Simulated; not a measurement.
# Ga2O3: levels of theory, part 3 of 4

Aim: for Ga2O3, compare levels of theory; the runs are relaxing cell and atoms, dielectric response, single point and GW levels.

unnamed code; DFT PBEsol, scalar-relativistic, plane waves, PAW, and further levels as typed in the inputs.

## (5) Single point: HSE06, mesh 3×3×2

It takes the final geometry of step 2.

input.yaml reads:

```yaml
crystal:
  lattice:
    - [6.1382649361, -1.5237530466, 0.0079175456]
    - [6.1382649361, 1.5237530466, 0.0079175456]
    - [-1.3857853595, 0.0, 5.6429613891]
  atoms:
    - { symbol: Ga, position: [0.0904906082, 0.0904906082, 0.7952865045] }
    - { symbol: Ga, position: [0.9095093918, 0.9095093918, 0.2047134955] }
    - { symbol: Ga, position: [0.6587629509, 0.6587629509, 0.3144563803] }
    - { symbol: Ga, position: [0.3412370491, 0.3412370491, 0.6855436197] }
    - { symbol: O, position: [0.1652458396, 0.1652458396, 0.1095473116] }
    - { symbol: O, position: [0.8347541604, 0.8347541604, 0.8904526884] }
    - { symbol: O, position: [0.1732306927, 0.1732306927, 0.5627647] }
    - { symbol: O, position: [0.8267693073, 0.8267693073, 0.4372353] }
    - { symbol: O, position: [0.496262944, 0.496262944, 0.2559591814] }
    - { symbol: O, position: [0.503737056, 0.503737056, 0.7440408186] }
scf:
  occupations: { method: fixed }
output:
  forces: false
  stress: false
  eigenvalues: true
  write_density: true
  write_potential: true
  elf: true
  volumetric_format: npy
kpoints:
  mp_grid: { grid: [3, 3, 2] }
  band_path:
    path:
      - [[0.0, 0.0, 0.0], [-0.26632432, 0.26632432, 0.0]]
      - [[-0.73367568, -0.26632432, 0.0], [-0.5, -0.5, 0.0], [0.0, 0.0, 0.0], [-0.5, -0.5, 0.5], [-0.74185794, -0.25814206, 0.5]]
      - [[-0.25814206, 0.25814206, 0.5], [0.0, 0.0, 0.5], [0.0, 0.0, 0.0]]
      - [[-0.5, 0.0, 0.5], [0.0, 0.0, 0.0], [-0.5, 0.0, 0.0]]
    npoints: 4
hamiltonian:
  xc: hse06
```

On the command line:

```console
> dft run input.yaml --threads 4 --pin off --max-ram 12288MiB --backend cpu --events-out ev --progress --plain --runs-dir out
```

Output:

```text
Warning: RAYON_NUM_THREADS=4 ignored (pool sized by the plan → 4); use --threads N
basis.fft_grid_basis auto: the FFT boxes are laid along the combinations [[1, -1, 0], [0, 1, 0], [0, 0, 1]] of the cell's own vectors, 3.048, 6.325 and 5.811 Å long. The dense box has 24×45×40 points. Along the cell's own vectors, as sized, it would have 45×45×40, 1.88 times as many. Of the 4 symmetry operations that the crystal satisfies within crystal.symmetry.tolerance (time reversal apart; of a slab, those that keep its plane) the dense box along the cell's own vectors carries 4, and the one as laid loses 2 of those. basis.fft_grid_basis: typed keeps the cell's own vectors: state it where this run's energies or levels are differenced outside the engine with another run's, or held beside a run that keeps those vectors. Those combinations have planes normal to reciprocal vector 3, as the cell's own vectors have. Each planar average written beside output.write_density, output.write_potential has a row for each plane of the box: 40. The volumetric files lie along those combinations, not along the cell's own vectors: a cube or XSF file states them, and fields.json those of NumPy files.
exact exchange: scf.exx.singularity resolves to wigner_seitz, which cuts the screened interaction at the faces of the exchange supercell's Wigner-Seitz cell, so that each pair interacts once, at the shortest of its separations (the periodic images that this leaves out come, for a point-like exchange hole, to about 0.006 eV on a filled level). The cut falls within the interaction's reach, and what an exchange supercell this small leaves in the energy, the band gaps and, where it is computed, the pressure is not bounded here. The exchange supercell (the smallest cell that an SCF of this deck is solved on times the 3×3×2 mesh of the exchange sum) has its nearest image at L = 9.14 Å, 1.90 times the interaction's range 1/ω = 4.81 Å. A denser mesh of the exchange sum (kpoints.mp_grid; where a k-mesh is refused, the cell repeated along its short axes), shrinks what is left. The k-mesh (kpoints.mp_grid) can leave an error of its own, as it does under a semilocal functional: two runs of this structure under PBE, one on that k-mesh and one on a denser one or on the cell repeated (per cell), show about how large it is in the energy; in a metal the hybrid's can be larger than they show. Converge the k-mesh under the hybrid itself. See scf.exx.q_mesh
Engine: dft, x86_64-unknown-linux-gnu
Pseudopotentials: kind: paw
Pseudopotential: Ga, paw, valence charge 13, recommended cutoff 420 eV (normal), Ga.paw
Pseudopotential: O, paw, valence charge 6, recommended cutoff 420 eV (normal), O.paw
Functional definition: HSE06
  parameter a = 0.25
  parameter omega = 0.11/bohr
  exchange = pbe_x - a*pbe_x_sr(omega) + a*exact_x_sr(omega)
  correlation = pbe_c
davidson cushion auto → on  (no smearing: the cushion is to keep the highest requested band from converging to the state above it; pin scf.eigensolver.cushion to override)
Crystal: 10 atoms, lattice volume = 105.593 Å³
Basis set: ecut = 420 eV, 2045 PW (Γ), FFT grids on a1−a2, a2, a3
Bands: 54, of which v1, the nominal top of the filled ones, is band 44 counted from 1 (43 counted from 0)
Symmetry: 4 space group operations
Space group: C2/m (ITA 12), of the structure as read, at distance tolerance 4.7e-5 Å
k-points: 8 of 18
Non-local potential: Ga, projectors of the file, l = 0: 2, l = 1: 2, l = 2: 3, l = 3: 1
Non-local potential: O, projectors of the file, l = 0: 2, l = 1: 2, l = 2: 1
PAW form: soft (Blöchl's): semilocal exchange-correlation on the pseudo side does not see the compensation charge
PAW frozen core: Ga, regenerated for the run's functional, and the local potential with it (the file was generated under x = pbe(κ = 0.804, μ = 0.2195149727645171), c = pbe(β = 0.06672455060314922))
PAW frozen core: O, regenerated for the run's functional, and the local potential with it (the file was generated under x = pbe(κ = 0.804, μ = 0.2195149727645171), c = pbe(β = 0.06672455060314922))
PAW one-centre angular grid: Ga, 590 points (default); XC on 64 Gauss nodes
PAW one-centre angular grid: O, 110 points (default); XC on 96 Gauss nodes
Initial density: superposition of atomic densities (neutral atoms: chi_scale 0, normalization atom), corrected by the library's trained network
Initial wavefunctions: pseudopotential atomic-orbital guess
Functional: x = pbe(κ = 0.804, μ = 0.2195149727645171), c = pbe(β = 0.06672455060314922), warm-up for x = pbe(κ = 0.804, μ = 0.2195149727645171) + 0.25 (exact − pbe) at short range (hse, ω = 0.20786987370883472 Å⁻¹), c = pbe(β = 0.06672455060314922); HSE06 as pw.x's `hse` composes it (authors' and Libxc's form: `xc: wpbeh`)
SCF iter   1: F=—  HF=-18539.927658 eV  |F-HF|=—  |Δ(HF+E_count)|=         —  Δρ=2.06e-3  dr2=1.77e-3  ethr=1.77e-3  ⟨swp⟩=7.6  Hψ=1951  notcnv=0
preconditioner: auto → none  [insulator: Δε(μ)=2.340 eV  Ē_g=17.734 eV  n_scr=34 (ndim 8)  ℏωp=33.9 eV  f_vac=0.015]
SCF iter   2: F=-18539.929760 eV  HF=-18539.929668 eV  |F-HF|=9.21e-5  |Δ(HF+E_count)|=   2.01e-3  Δρ=1.09e-3  dr2=5.23e-4  ethr=2.01e-6  ⟨swp⟩=5.0  Hψ=1665  notcnv=0
SCF 1 stopped early in 2 iterations: F = -18539.929760 eV  dr2 = 5.23e-4
Initial density: handed on by an earlier stage of this run
Initial wavefunctions: those handed on with the density
Functional: x = pbe(κ = 0.804, μ = 0.2195149727645171) + 0.25 (exact − pbe) at short range (hse, ω = 0.20786987370883472 Å⁻¹), c = pbe(β = 0.06672455060314922); HSE06 as pw.x's `hse` composes it (authors' and Libxc's form: `xc: wpbeh`)
Exchange kernel: α = 0.2500, screened, ω = 0.2079 Å⁻¹, Wigner–Seitz truncation, v(0) = 951.0106 eV·Å³, q-mesh 3×3×2, nearest image of the exchange supercell L = 9.14 Å, pair-density grid 20×40×40, without the augmentation charges, whose exchange is taken in its separable form by FFT convolution over the k-point mesh (the finest that the files' search goes to), smooth part of the exact exchange by density-matrix convolution
Frozen-core exchange: fock
SCF iter   1: F=—  HF=-18541.341255 eV  |F-HF|=—  |Δ(HF+E_count)|=         —  Δρ=1.72e-2  dr2=1.28e-1  ethr=5.95e-6  ⟨swp⟩=6.8  Hψ=2068  notcnv=0
preconditioner: auto → none  [insulator: Δε(μ)=4.097 eV  Ē_g=20.942 eV  n_scr=34 (ndim 8)  ℏωp=33.9 eV  f_vac=0.015]
SCF iter   2: F=—  HF=-18541.285116 eV  |F-HF|=—  |Δ(HF+E_count)|=   5.61e-2  Δρ=5.59e-3  dr2=1.65e-2  ethr=5.95e-6  ⟨swp⟩=4.0  Hψ=1618  notcnv=0
SCF iter   3: F=—  HF=-18541.328955 eV  |F-HF|=—  |Δ(HF+E_count)|=   4.38e-2  Δρ=4.27e-3  dr2=8.17e-3  ethr=5.95e-6  ⟨swp⟩=4.0  Hψ=1546  notcnv=0
SCF iter   4: F=—  HF=-18541.327238 eV  |F-HF|=—  |Δ(HF+E_count)|=   1.72e-3  Δρ=1.36e-3  dr2=6.94e-4  ethr=5.95e-6  ⟨swp⟩=2.2  Hψ=954  notcnv=0
SCF iter   5: F=—  HF=-18541.327918 eV  |F-HF|=—  |Δ(HF+E_count)|=   6.79e-4  Δρ=6.89e-4  dr2=4.11e-4  ethr=7.14e-7  ⟨swp⟩=3.8  Hψ=1175  notcnv=0
SCF iter   6: F=—  HF=-18541.327832 eV  |F-HF|=—  |Δ(HF+E_count)|=   8.53e-5  Δρ=3.23e-4  dr2=1.17e-4  ethr=4.54e-7  ⟨swp⟩=3.0  Hψ=1194  notcnv=0
iter 7 solved again at ethr=7.40e-9 eV; its pass at ethr=1.21e-7 eV (dr2=6.51e-6 eV) is discarded
SCF iter   7: F=-18541.327798 eV  HF=-18541.327803 eV  |F-HF|=5.45e-6  |Δ(HF+E_count)|=   2.89e-5  Δρ=8.45e-5  dr2=1.77e-5  ethr=7.40e-9  ⟨swp⟩=2.8  Hψ=2007  notcnv=0
SCF 2 stopped early in 7 iterations: F = -18541.327798 eV  dr2 = 1.77e-5
hybrid outer 1: dexx = +4.859e-2 eV, tail = 1.90e-4 eV
Exchange kernel: α = 0.2500, screened, ω = 0.2079 Å⁻¹, Wigner–Seitz truncation, v(0) = 951.0106 eV·Å³, q-mesh 3×3×2, nearest image of the exchange supercell L = 9.14 Å, pair-density grid 20×40×40, without the augmentation charges, whose exchange is taken in its separable form by FFT convolution over the k-point mesh (the finest that the files' search goes to), smooth part of the exact exchange by density-matrix convolution
Frozen-core exchange: fock
SCF iter   1: F=—  HF=-18541.326178 eV  |F-HF|=—  |Δ(HF+E_count)|=         —  Δρ=6.91e-5  dr2=3.08e-6  ethr=1.08e-6  ⟨swp⟩=3.2  Hψ=1033  notcnv=0
preconditioner: auto → none  [insulator: Δε(μ)=4.146 eV  Ē_g=20.841 eV  n_scr=34 (ndim 8)  ℏωp=33.9 eV  f_vac=0.021]
SCF iter   2: F=—  HF=-18541.326186 eV  |F-HF|=—  |Δ(HF+E_count)|=   8.13e-6  Δρ=2.95e-5  dr2=5.31e-7  ethr=3.00e-9  ⟨swp⟩=4.6  Hψ=1769  notcnv=0
iter 3 solved again at ethr=2.26e-11 eV; its pass at ethr=4.86e-10 eV (dr2=1.99e-8 eV) is discarded
SCF iter   3: F=-18541.326186 eV  HF=-18541.326186 eV  |F-HF|=6.09e-9  |Δ(HF+E_count)|=   6.64e-8  Δρ=8.72e-6  dr2=4.66e-8  ethr=2.26e-11  ⟨swp⟩=2.9  Hψ=2062  notcnv=0
SCF 3 converged in 3 iterations: F = -18541.326186 eV  dr2 = 4.66e-8
hybrid outer 2: dexx = +2.798e-6 eV, tail = 1.94e-7 eV, Δε = 3.01e-3 eV (about 1.15e-4 eV left of the loop's levels)
NSCF: frozen V_eff on 40 k-points
hybrid SCF converged: 2 outer / 10 inner (+2 warm-up), last move |dexx| = 2.80e-6 eV, tail = 1.94e-7 eV
Stability not checked: this state was not tested for a lower state beside it, because the functional holds exact exchange (a hybrid, or Hartree-Fock), whose exchange loop this test does not read (fock_operator; see scf.lower_state_search)
Free energy (F): -18541.326186 eV
Frozen-core exchange: fock
Harris-Foulkes:  -18541.326186 eV  (|F-HF|=6.09e-9)
Internal energy: -18541.326186 eV  (E = F + TS)
E sigma→0 (E₀):  -18541.326186 eV
Fermi energy:    6.776796 eV
--- Per-component energies (eV) ---
  E_band       = -308.204113
  E_kinetic    = 1523.354378
  E_local      = -9139.683176  (includes V_loc(G=0)·N_el)
  E_nonlocal   = 2020.315842
  E_hartree    = 4118.827026
  E_xc         = -571.102629
  E_vxc        = -628.884231  (∫ρ·V_xc dr)
  E_exx        = -311.577222  (= α·E_x^exact, valence–valence)
  E_paw        = -8782.011181  (= ΣΔE_a)
  E_vpaw       = -1697.828280  (= ΣTr[D̂ρ^β])
  E_aug_tail   = 0.014211  (compensation charges beyond the density's cutoff)
  E_ewald      = -7399.752460
  E_core_change = 0.289025  (= ΣΔE_core)
  E_smearing   = -0.000000  (= −TS)
  E_closure    = -0.000000  (closes the sum)
  Σ components = -18541.326186   (vs F -18541.326186, Δ=3.64e-12)
--- Band table (eV; the first three rows and the last of 8) ---
  k-point 0: bands = ["-13.5651", "-12.4254", "-12.4131", "-12.2833", "-11.7822", "-11.7710", "-8.0015", "-7.9637", "-7.9595", "-7.8737", "-7.8342", "-7.8138", "-7.7665", "-7.7625", "-7.7050", "-7.5974", "-7.5961", "-7.5960", "-7.5549", "-7.5272", "-7.5241", "-7.4829", "-7.4762", "-7.3290", "-7.1830", "-7.1036", "-0.3844", "0.7203", "1.9024", "2.4610", "3.1021", "4.1245", "4.1987", "4.6184", "4.8217", "4.9401", "5.1747", "5.2242", "5.9295", "6.1720", "6.1760", "6.3149", "6.5480", "6.7768", "10.9234", "14.4250", "15.3814", "15.5512", "16.4790", "17.4704", "18.2711", "18.3712", "20.0452", "21.2636"]
  k-point 1: bands = ["-13.2904", "-12.8196", "-12.4185", "-12.1549", "-11.8987", "-11.7285", "-7.9677", "-7.9639", "-7.9469", "-7.9337", "-7.8492", "-7.8433", "-7.8080", "-7.7781", "-7.7019", "-7.6286", "-7.6274", "-7.6026", "-7.5763", "-7.5578", "-7.5246", "-7.4738", "-7.4213", "-7.3512", "-7.2538", "-6.8162", "0.5381", "0.7814", "1.6222", "2.4537", "3.6066", "4.0321", "4.2323", "4.5414", "4.7479", "4.7792", "4.8306", "5.3180", "5.3194", "5.3614", "6.1007", "6.2162", "6.3896", "6.4873", "13.3681", "13.5041", "15.5357", "16.0405", "16.4378", "16.5010", "18.6947", "18.7581", "20.5565", "20.6508"]
  k-point 2: bands = ["-12.8439", "-12.3161", "-12.2117", "-12.0531", "-11.8278", "-11.8155", "-7.9092", "-7.8838", "-7.8597", "-7.8436", "-7.8126", "-7.7424", "-7.7269", "-7.7101", "-7.6871", "-7.6649", "-7.6407", "-7.5577", "-7.5479", "-7.5355", "-7.5157", "-7.4084", "-7.1192", "-7.0171", "-6.8652", "-6.7459", "-0.0401", "0.3290", "0.5288", "1.6172", "2.2829", "3.0603", "3.1397", "3.3133", "4.0625", "4.1506", "4.4342", "4.8754", "5.5354", "5.6342", "5.8531", "6.0283", "6.1675", "6.6638", "14.4098", "14.8302", "15.6070", "16.5588", "17.5949", "18.0346", "18.1554", "19.0602", "19.5348", "19.9951"]
  k-point 7: bands = ["-12.5898", "-12.4158", "-12.2799", "-12.0671", "-11.9365", "-11.8030", "-7.8896", "-7.8779", "-7.8513", "-7.8325", "-7.7462", "-7.7412", "-7.7223", "-7.7126", "-7.7074", "-7.6539", "-7.5996", "-7.5855", "-7.5442", "-7.5292", "-7.4724", "-7.4713", "-7.3922", "-7.2119", "-6.7437", "-6.6530", "0.8480", "1.0021", "1.1407", "1.2320", "2.2600", "2.3596", "2.7332", "3.3567", "3.8271", "4.1996", "4.4605", "4.5092", "5.3190", "5.5938", "5.6075", "5.8964", "5.9687", "6.4099", "15.4559", "15.6595", "16.4009", "16.5130", "17.4788", "17.8016", "18.9141", "18.9889", "20.5592", "20.5751"]
```

Run time: 2.5 min. Hardware: 4 threads of Intel Xeon Platinum 8488C (Sapphire Rapids), shared host; peak memory 1.2 GiB.

From bands.tsv, the levels nearest the Fermi level at the path's corners, in eV from the Fermi level:

| point | band 41 | band 42 | band 43 | band 44 | band 45 | band 46 |
| --- | --- | --- | --- | --- | --- | --- |
| Γ | -0.60 | -0.46 | -0.23 | 0.00 | 4.15 | 7.65 |
| C | -0.80 | -0.70 | -0.46 | -0.20 | 7.68 | 8.46 |
| C2 | -0.80 | -0.70 | -0.46 | -0.20 | 7.68 | 8.46 |
| Y2 | -0.61 | -0.59 | -0.40 | -0.19 | 6.37 | 6.63 |
| Γ | -0.60 | -0.46 | -0.23 | 0.00 | 4.15 | 7.65 |
| M2 | -0.59 | -0.55 | -0.52 | 0.00 | 7.05 | 7.19 |
| D | -1.15 | -0.96 | -0.90 | -0.66 | 8.92 | 9.01 |
| D2 | -1.15 | -0.96 | -0.90 | -0.66 | 8.92 | 9.01 |
| A | -0.68 | -0.56 | -0.39 | -0.29 | 6.59 | 6.73 |
| Γ | -0.60 | -0.46 | -0.23 | 0.00 | 4.15 | 7.65 |
| L2 | -1.13 | -1.12 | -0.76 | -0.70 | 8.89 | 8.95 |
| Γ | -0.60 | -0.46 | -0.23 | 0.00 | 4.15 | 7.65 |
| V2 | -0.68 | -0.67 | -0.42 | -0.21 | 7.53 | 8.52 |

Axes a, b and c in the maps are those of this run's conventional cell (a, b, c = 12.277, 3.048, 5.811 Å).

Density in a lattice plane of the grid's cell (edges 12.28 and 5.81 Å, at 0.000 of the third edge), which holds Ga and O.

Ten even steps from '0' (0.03 e/Å³) to '9' (42.14 e/Å³):
```
000000000000000000001000
009100000000100000000000
000000009200100000000000
000010001000000000000000
000010000000000000001000
000000000000000010001000
000000000000100290000000
000000000000100000000190
000010000000000000000000
000000000000000000000000
```
Columns run along the first of these edges and rows up along the second, over one cell in 24 and 10 even steps from the bottom left corner. Atoms in the plane (fractional): Ga at (0.09, 0.80), Ga at (0.91, 0.20), Ga at (0.66, 0.31), Ga at (0.34, 0.69), O at (0.17, 0.11), O at (0.83, 0.89), O at (0.17, 0.56), O at (0.83, 0.44), O at (0.50, 0.26), O at (0.50, 0.74).

ELF in the same plane.

Ten even steps from '0' (0.01) to '9' (0.85):
```
011110000003883000793970
011011011129886100699820
010288310039694000021000
002958510128950000015510
004989300000000000398940
001551000005982101585920
000012000049693001388201
002899600168892111011011
007939700038830000001111
015998100000000000189951
```
Columns run along the first of these edges and rows up along the second, over one cell in 24 and 10 even steps from the bottom left corner. Atoms in the plane (fractional): Ga at (0.09, 0.80), Ga at (0.91, 0.20), Ga at (0.66, 0.31), Ga at (0.34, 0.69), O at (0.17, 0.11), O at (0.83, 0.89), O at (0.17, 0.56), O at (0.83, 0.44), O at (0.50, 0.26), O at (0.50, 0.74).

Both are smooth fields of the valence electrons: close to the nuclei they are not physical.

Maxima of ELF outside the ion cores: 0.87 beside O, off the lines to its neighbours, 0.7 Å from O; 0.85 on the O–Ga line, 0.7 Å from O; 0.84 in the shell around O, 0.6 Å from O.

(Continued in part 4 of 4.)
